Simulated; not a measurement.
# C2H4F2OSi: Born-Oppenheimer dynamics

What does C2H4F2OSi do in its first 25 fs with a Nosé-Hoover thermostat, with the temperature set to 500 K?

Program: an electronic-structure code, Gaussian basis. Level of theory: BLYP/6-31G* with D3(BJ) dispersion. These are calculated values, not measurements.

## Step 1: Structure used throughout

The geometry comes from an earlier relaxation with PBE0-D4 in a triple-zeta def2 set; it is a stationary point, not always the lowest conformer.

SMILES `F[SiH2]C1(F)CO1`, 10 atoms, charge 0, spin multiplicity 1.

Atoms are counted from 1 here; the program's logs count them from 0.

Bond lengths: F1–Si2 1.597 Å, Si2–C3 1.885 Å, Si2–H7 1.479 Å, Si2–H8 1.479 Å, C3–F4 1.369 Å, C3–C5 1.460 Å, C3–O6 1.388 Å, C5–O6 1.430 Å, C5–H9 1.086 Å, C5–H10 1.086 Å. Angles: F1–Si2–C3 106.3°, F1–Si2–H7 108.9°, F1–Si2–H8 109.2°, C3–Si2–H7 110.0°, C3–Si2–H8 110.3°, H7–Si2–H8 112.1°, Si2–C3–F4 112.0°, Si2–C3–C5 125.9°, Si2–C3–O6 118.2°, F4–C3–C5 116.5°, F4–C3–O6 113.8°, C5–C3–O6 60.2°, C3–C5–O6 57.4°, C3–C5–H9 117.1°, C3–C5–H10 120.9°, O6–C5–H9 114.6°, O6–C5–H10 115.5°, H9–C5–H10 117.1° and more.

## Step 2: Dynamics

in.yaml reads:

```yaml
crystal:
  periodic: [false, false, false]
  atoms:
    - {symbol: F, position_ang: [-1.133244, -0.996061, 1.586270]}
    - {symbol: Si, position_ang: [0.126517, -1.311993, 0.656764]}
    - {symbol: C, position_ang: [0.295656, 0.152166, -0.518844]}
    - {symbol: F, position_ang: [1.467172, 0.110958, -1.225091]}
    - {symbol: C, position_ang: [-0.311272, 1.467965, -0.339783]}
    - {symbol: O, position_ang: [-0.805967, 0.512368, -1.281943]}
    - {symbol: H, position_ang: [1.332712, -1.420117, 1.506529]}
    - {symbol: H, position_ang: [-0.130705, -2.553777, -0.104055]}
    - {symbol: H, position_ang: [0.203933, 2.315345, -0.782515]}
    - {symbol: H, position_ang: [-0.961804, 1.671947, 0.505669]}
basis:
  gaussian: {orbitals: "6-31G*"}
hamiltonian: {xc: {name: BLYP}, dispersion: d3bj}
md: {timestep: 0.5 fs, n_steps: 50, ensemble: nvt_nose_hoover, temperature: 500, initial_velocities: maxwell_boltzmann, seed: 939}
```

Run with:

```sh
dft run in.yaml --threads 4 --pin off --events-out ev --progress --plain --max-ram 10444MiB
```

Standard output:

```text
Functional definition: BLYP
  name "BLYP"
  cite "Becke, Phys. Rev. A 38, 3098 (1988) doi:10.1103/PhysRevA.38.3098"
  cite "Lee, Yang & Parr, Phys. Rev. B 37, 785 (1988) doi:10.1103/PhysRevB.37.785"
  parameter beta = 0.0042
  parameter a = 0.04918
  parameter b = 0.132
  parameter c = 0.2533
  parameter d = 0.349
  exchange = b88_x(beta = beta)
  correlation = lyp_c(a = a, b = b, c = c, d = d)
1099 factors; their error is unknown
mean field evaluation 1: about -17489.7338 eV, gradient 5.3e1 eV
mean field evaluation 2: about -17477.2765 eV, gradient 9.9e1 eV
mean field evaluation 4: about -17494.8818 eV, gradient 6.7e0 eV
mean field evaluation 8: about -17494.8656 eV, gradient 3.2e-1 eV
mean field evaluation 16: about -17494.8658 eV, gradient 3.9e-5 eV
mean field -17494.86584343 eV, -642.9244613001 hartree, gradient 3.9e-5 eV, S^2 0.000000; 0 other end points of the search recorded, 0 dependent functions left out
the calculation of the forces begins
reference -17494.86613450 eV, -642.9244719966 hartree; 28, 28 occupied and 74, 74 virtual orbitals, 1099 factors
md step     0: t =     0.00 fs  T =   500.0 K  F+E_penalty+E_count = -17495.27528871 eV  E_kin = 0.517040 eV  conserved = -17494.75824871 eV  (28 SCF iters)
these checks for a lower state are left out or cut short: starts, cluster_reference, orbital_swaps, neighbouring_geometries, increment
1099 factors; their error is unknown
mean field -17494.86795076 eV, -642.9245387429 hartree, gradient 1.0e-5 eV, S^2 0.000000; 0 other end points of the search recorded, 0 dependent functions left out
the calculation of the forces begins
reference -17494.86824218 eV, -642.9245494523 hartree; 28, 28 occupied and 74, 74 virtual orbitals, 1099 factors
md step     1: t =     0.50 fs  T =   501.8 K  F+E_penalty+E_count = -17495.27722833 eV  E_kin = 0.518936 eV  conserved = -17494.75829232 eV  (33 SCF iters)
these checks for a lower state are left out or cut short: starts, cluster_reference, orbital_swaps, neighbouring_geometries, increment
1099 factors; their error is unknown
mean field -17494.85868653 eV, -642.9241982887 hartree, gradient 1.1e-5 eV, S^2 0.000000; 0 other end points of the search recorded, 0 dependent functions left out
the calculation of the forces begins
reference -17494.85897832 eV, -642.9242090118 hartree; 28, 28 occupied and 74, 74 virtual orbitals, 1099 factors
md step     2: t =     1.00 fs  T =   492.8 K  F+E_penalty+E_count = -17495.26776040 eV  E_kin = 0.509558 eV  conserved = -17494.75820245 eV  (33 SCF iters)
[... from here on, the SCF cycles and remarks between the steps are left out ...]
md step     3: t =     1.50 fs  T =   474.2 K  F+E_penalty+E_count = -17495.24832585 eV  E_kin = 0.490320 eV  conserved = -17494.75800570 eV  (33 SCF iters)
md step     4: t =     2.00 fs  T =   449.0 K  F+E_penalty+E_count = -17495.22202199 eV  E_kin = 0.464269 eV  conserved = -17494.75775490 eV  (33 SCF iters)
md step     5: t =     2.50 fs  T =   420.9 K  F+E_penalty+E_count = -17495.19278841 eV  E_kin = 0.435282 eV  conserved = -17494.75751200 eV  (33 SCF iters)
md step     6: t =     3.00 fs  T =   393.7 K  F+E_penalty+E_count = -17495.16444309 eV  E_kin = 0.407125 eV  conserved = -17494.75733078 eV  (33 SCF iters)
md step     7: t =     3.50 fs  T =   370.0 K  F+E_penalty+E_count = -17495.13983631 eV  E_kin = 0.382615 eV  conserved = -17494.75724426 eV  (32 SCF iters)
md step     8: t =     4.00 fs  T =   351.1 K  F+E_penalty+E_count = -17495.12032946 eV  E_kin = 0.363109 eV  conserved = -17494.75725832 eV  (33 SCF iters)
md step     9: t =     4.50 fs  T =   336.9 K  F+E_penalty+E_count = -17495.10569686 eV  E_kin = 0.348401 eV  conserved = -17494.75735316 eV  (33 SCF iters)
md step    10: t =     5.00 fs  T =   325.9 K  F+E_penalty+E_count = -17495.09442411 eV  E_kin = 0.337014 eV  conserved = -17494.75749240 eV  (33 SCF iters)
md step    11: t =     5.50 fs  T =   316.0 K  F+E_penalty+E_count = -17495.08427889 eV  E_kin = 0.326757 eV  conserved = -17494.75763291 eV  (33 SCF iters)
md step    12: t =     6.00 fs  T =   305.0 K  F+E_penalty+E_count = -17495.07299836 eV  E_kin = 0.315410 eV  conserved = -17494.75773406 eV  (33 SCF iters)
md step    13: t =     6.50 fs  T =   291.4 K  F+E_penalty+E_count = -17495.05894204 eV  E_kin = 0.301362 eV  conserved = -17494.75776514 eV  (33 SCF iters)
md step    14: t =     7.00 fs  T =   274.7 K  F+E_penalty+E_count = -17495.04157809 eV  E_kin = 0.284092 eV  conserved = -17494.75771391 eV  (33 SCF iters)
md step    15: t =     7.50 fs  T =   255.6 K  F+E_penalty+E_count = -17495.02167781 eV  E_kin = 0.264361 eV  conserved = -17494.75759178 eV  (33 SCF iters)
md step    16: t =     8.00 fs  T =   236.0 K  F+E_penalty+E_count = -17495.00113395 eV  E_kin = 0.244024 eV  conserved = -17494.75743409 eV  (33 SCF iters)
md step    17: t =     8.50 fs  T =   218.1 K  F+E_penalty+E_count = -17494.98241161 eV  E_kin = 0.225499 eV  conserved = -17494.75728866 eV  (31 SCF iters)
md step    18: t =     9.00 fs  T =   204.1 K  F+E_penalty+E_count = -17494.96780579 eV  E_kin = 0.211038 eV  conserved = -17494.75719752 eV  (34 SCF iters)
md step    19: t =     9.50 fs  T =   195.5 K  F+E_penalty+E_count = -17494.95879874 eV  E_kin = 0.202111 eV  conserved = -17494.75717538 eV  (33 SCF iters)
md step    20: t =    10.00 fs  T =   192.6 K  F+E_penalty+E_count = -17494.95580678 eV  E_kin = 0.199149 eV  conserved = -17494.75720769 eV  (33 SCF iters)
md step    21: t =    10.50 fs  T =   195.1 K  F+E_penalty+E_count = -17494.95838565 eV  E_kin = 0.201742 eV  conserved = -17494.75726171 eV  (34 SCF iters)
md step    22: t =    11.00 fs  T =   202.2 K  F+E_penalty+E_count = -17494.96572366 eV  E_kin = 0.209112 eV  conserved = -17494.75730610 eV  (34 SCF iters)
md step    23: t =    11.50 fs  T =   213.3 K  F+E_penalty+E_count = -17494.97711746 eV  E_kin = 0.220570 eV  conserved = -17494.75732757 eV  (34 SCF iters)
md step    24: t =    12.00 fs  T =   228.0 K  F+E_penalty+E_count = -17494.99218520 eV  E_kin = 0.235730 eV  conserved = -17494.75733389 eV  (33 SCF iters)
md step    25: t =    12.50 fs  T =   246.0 K  F+E_penalty+E_count = -17495.01076136 eV  E_kin = 0.254405 eV  conserved = -17494.75734680 eV  (33 SCF iters)
md step    26: t =    13.00 fs  T =   267.2 K  F+E_penalty+E_count = -17495.03258579 eV  E_kin = 0.276317 eV  conserved = -17494.75738774 eV  (33 SCF iters)
md step    27: t =    13.50 fs  T =   290.9 K  F+E_penalty+E_count = -17495.05698505 eV  E_kin = 0.300783 eV  conserved = -17494.75746691 eV  (33 SCF iters)
md step    28: t =    14.00 fs  T =   315.8 K  F+E_penalty+E_count = -17495.08271201 eV  E_kin = 0.326563 eV  conserved = -17494.75757930 eV  (33 SCF iters)
md step    29: t =    14.50 fs  T =   340.3 K  F+E_penalty+E_count = -17495.10801398 eV  E_kin = 0.351924 eV  conserved = -17494.75770639 eV  (33 SCF iters)
md step    30: t =    15.00 fs  T =   362.5 K  F+E_penalty+E_count = -17495.13090098 eV  E_kin = 0.374896 eV  conserved = -17494.75782524 eV  (33 SCF iters)
md step    31: t =    15.50 fs  T =   380.7 K  F+E_penalty+E_count = -17495.14950279 eV  E_kin = 0.393631 eV  conserved = -17494.75791365 eV  (33 SCF iters)
md step    32: t =    16.00 fs  T =   393.3 K  F+E_penalty+E_count = -17495.16240564 eV  E_kin = 0.406726 eV  conserved = -17494.75795771 eV  (33 SCF iters)
md step    33: t =    16.50 fs  T =   399.8 K  F+E_penalty+E_count = -17495.16887419 eV  E_kin = 0.413445 eV  conserved = -17494.75795382 eV  (33 SCF iters)
md step    34: t =    17.00 fs  T =   400.2 K  F+E_penalty+E_count = -17495.16892805 eV  E_kin = 0.413800 eV  conserved = -17494.75790597 eV  (33 SCF iters)
md step    35: t =    17.50 fs  T =   395.0 K  F+E_penalty+E_count = -17495.16329452 eV  E_kin = 0.408504 eV  conserved = -17494.75782341 eV  (33 SCF iters)
md step    36: t =    18.00 fs  T =   385.7 K  F+E_penalty+E_count = -17495.15327265 eV  E_kin = 0.398842 eV  conserved = -17494.75771898 eV  (30 SCF iters)
md step    37: t =    18.50 fs  T =   373.7 K  F+E_penalty+E_count = -17495.14052996 eV  E_kin = 0.386463 eV  conserved = -17494.75760925 eV  (33 SCF iters)
md step    38: t =    19.00 fs  T =   360.8 K  F+E_penalty+E_count = -17495.12682677 eV  E_kin = 0.373103 eV  conserved = -17494.75751572 eV  (33 SCF iters)
md step    39: t =    19.50 fs  T =   348.4 K  F+E_penalty+E_count = -17495.11366611 eV  E_kin = 0.360244 eV  conserved = -17494.75746054 eV  (33 SCF iters)
md step    40: t =    20.00 fs  T =   337.3 K  F+E_penalty+E_count = -17495.10193781 eV  E_kin = 0.348762 eV  conserved = -17494.75745820 eV  (33 SCF iters)
md step    41: t =    20.50 fs  T =   327.5 K  F+E_penalty+E_count = -17495.09169313 eV  E_kin = 0.338712 eV  conserved = -17494.75750598 eV  (33 SCF iters)
md step    42: t =    21.00 fs  T =   318.5 K  F+E_penalty+E_count = -17495.08218572 eV  E_kin = 0.329370 eV  conserved = -17494.75758251 eV  (33 SCF iters)
md step    43: t =    21.50 fs  T =   309.0 K  F+E_penalty+E_count = -17495.07219715 eV  E_kin = 0.319548 eV  conserved = -17494.75765700 eV  (33 SCF iters)
md step    44: t =    22.00 fs  T =   297.9 K  F+E_penalty+E_count = -17495.06051731 eV  E_kin = 0.308063 eV  conserved = -17494.75770114 eV  (34 SCF iters)
md step    45: t =    22.50 fs  T =   284.5 K  F+E_penalty+E_count = -17495.04638959 eV  E_kin = 0.294172 eV  conserved = -17494.75769963 eV  (33 SCF iters)
md step    46: t =    23.00 fs  T =   268.7 K  F+E_penalty+E_count = -17495.02977116 eV  E_kin = 0.277832 eV  conserved = -17494.75765157 eV  (33 SCF iters)
md step    47: t =    23.50 fs  T =   251.2 K  F+E_penalty+E_count = -17495.01136889 eV  E_kin = 0.259738 eV  conserved = -17494.75756668 eV  (33 SCF iters)
md step    48: t =    24.00 fs  T =   233.2 K  F+E_penalty+E_count = -17494.99249583 eV  E_kin = 0.241185 eV  conserved = -17494.75746107 eV  (33 SCF iters)
md step    49: t =    24.50 fs  T =   216.5 K  F+E_penalty+E_count = -17494.97482425 eV  E_kin = 0.223828 eV  conserved = -17494.75735148 eV  (33 SCF iters)
these checks for a lower state are left out or cut short: starts, cluster_reference, orbital_swaps, neighbouring_geometries, increment
1099 factors; their error is unknown
mean field -17494.56086341 eV, -642.9132534910 hartree, gradient 1.2e-5 eV, S^2 0.000000; 0 other end points of the search recorded, 0 dependent functions left out
the calculation of the forces begins
reference -17494.56116067 eV, -642.9132644152 hartree; 28, 28 occupied and 74, 74 virtual orbitals, 1099 factors
1099 factors; their error is unknown
mean field evaluation 416: about -17493.8099 eV, gradient 2.1e1 eV
mean field -17494.56086341 eV, -642.9132534910 hartree, gradient 2.7e-5 eV, S^2 0.000000; 1 other end points of the search recorded, 0 dependent functions left out
the calculation of the forces begins
reference -17494.56116067 eV, -642.9132644151 hartree; 28, 28 occupied and 74, 74 virtual orbitals, 1099 factors
md step    50: t =    25.00 fs  T =   202.5 K  F+E_penalty+E_count = -17494.96011434 eV  E_kin = 0.209414 eV  conserved = -17494.75725348 eV  (30 SCF iters)
Total energy: -17494.96041160 eV, -642.9279366161 hartree
Atom 0 at    -1.191734    -1.035127     1.519938 Å, force    -0.174212    -0.352364     0.444448 eV/Å
Atom 1 at     0.184746    -1.313291     0.721602 Å, force     0.855571    -0.122760    -2.267830 eV/Å
Atom 2 at     0.262085     0.209886    -0.527091 Å, force     1.053808    -1.599611     1.416486 eV/Å
Atom 3 at     1.470943    -0.000761    -1.276335 Å, force    -0.606093     0.717600     0.367343 eV/Å
Atom 4 at    -0.345854     1.563216    -0.315707 Å, force     1.325322     0.649752    -0.340427 eV/Å
Atom 5 at    -0.826123     0.573218    -1.266652 Å, force    -1.157486    -0.009344    -0.883793 eV/Å
Atom 6 at     1.435072    -1.478554     1.506352 Å, force    -0.124106     0.454193     0.585231 eV/Å
Atom 7 at     0.322489    -2.603353    -0.151452 Å, force    -0.766220     0.740851     0.559867 eV/Å
Atom 8 at     0.236771     2.396624    -0.794000 Å, force    -0.694872    -0.381187     0.436867 eV/Å
Atom 9 at    -1.009241     1.788232     0.542908 Å, force     0.288288    -0.097131    -0.318192 eV/Å
Dipole moment:     0.068827     0.169262     0.328489 e Å
```

Wall time 34 s (4 threads of Intel Xeon Platinum 8559C, shared host).

## Step 3: The trajectory

One row in 4; energies are counted from the first frame:

```
time (fs)  T (K)  potential (meV)  conserved (meV)  Si2–H8 (Å)
      0.0    500              0.0             0.00       1.479
      2.0    449             53.3             0.49       1.435
      4.0    351            155.0             0.99       1.434
      6.0    305            202.3             0.51       1.477
      8.0    236            274.2             0.81       1.530
     10.0    193            319.5             1.04       1.560
     12.0    228            283.1             0.91       1.550
     14.0    316            192.6             0.67       1.506
     16.0    393            112.9             0.29       1.455
     18.0    386            122.0             0.53       1.435
     20.0    337            173.4             0.79       1.461
     22.0    298            214.8             0.55       1.513
     24.0    233            282.8             0.79       1.555
```

Positions (Å) and forces (eV/Å) at 25.0 fs:

```xyz
10

F    -1.192   -1.035    1.520   -0.174   -0.352    0.444
Si    0.185   -1.313    0.722    0.856   -0.123   -2.268
C     0.262    0.210   -0.527    1.054   -1.600    1.416
F     1.471   -0.001   -1.276   -0.606    0.718    0.367
C    -0.346    1.563   -0.316    1.325    0.650   -0.340
O    -0.826    0.573   -1.267   -1.157   -0.009   -0.884
H     1.435   -1.479    1.506   -0.124    0.454    0.585
H     0.322   -2.603   -0.151   -0.766    0.741    0.560
H     0.237    2.397   -0.794   -0.695   -0.381    0.437
H    -1.009    1.788    0.543    0.288   -0.097   -0.318
```

## Step 4: Results

```
                              quantity                          value
                                length             50 steps of 0.5 fs
     temperature, first and last frame                     500, 203 K
              temperature, second half  mean 320 K, from 203 to 400 K
                swing of the potential                        321 meV
largest change of the conserved energy                       1.07 meV
                       range of Si2–H8               1.428 to 1.564 Å
```

The temperature starts at 500 K and ranges from 193 to 502 K; in so small a system it swings widely. The conserved energy moves by 1.07 meV, 0.3 % of the potential's swing, so the step is short enough for this stretch. Si2–H8 swings as far as any bond, by 0.14 Å; no bond breaks. A run of 25 fs gives no averages.
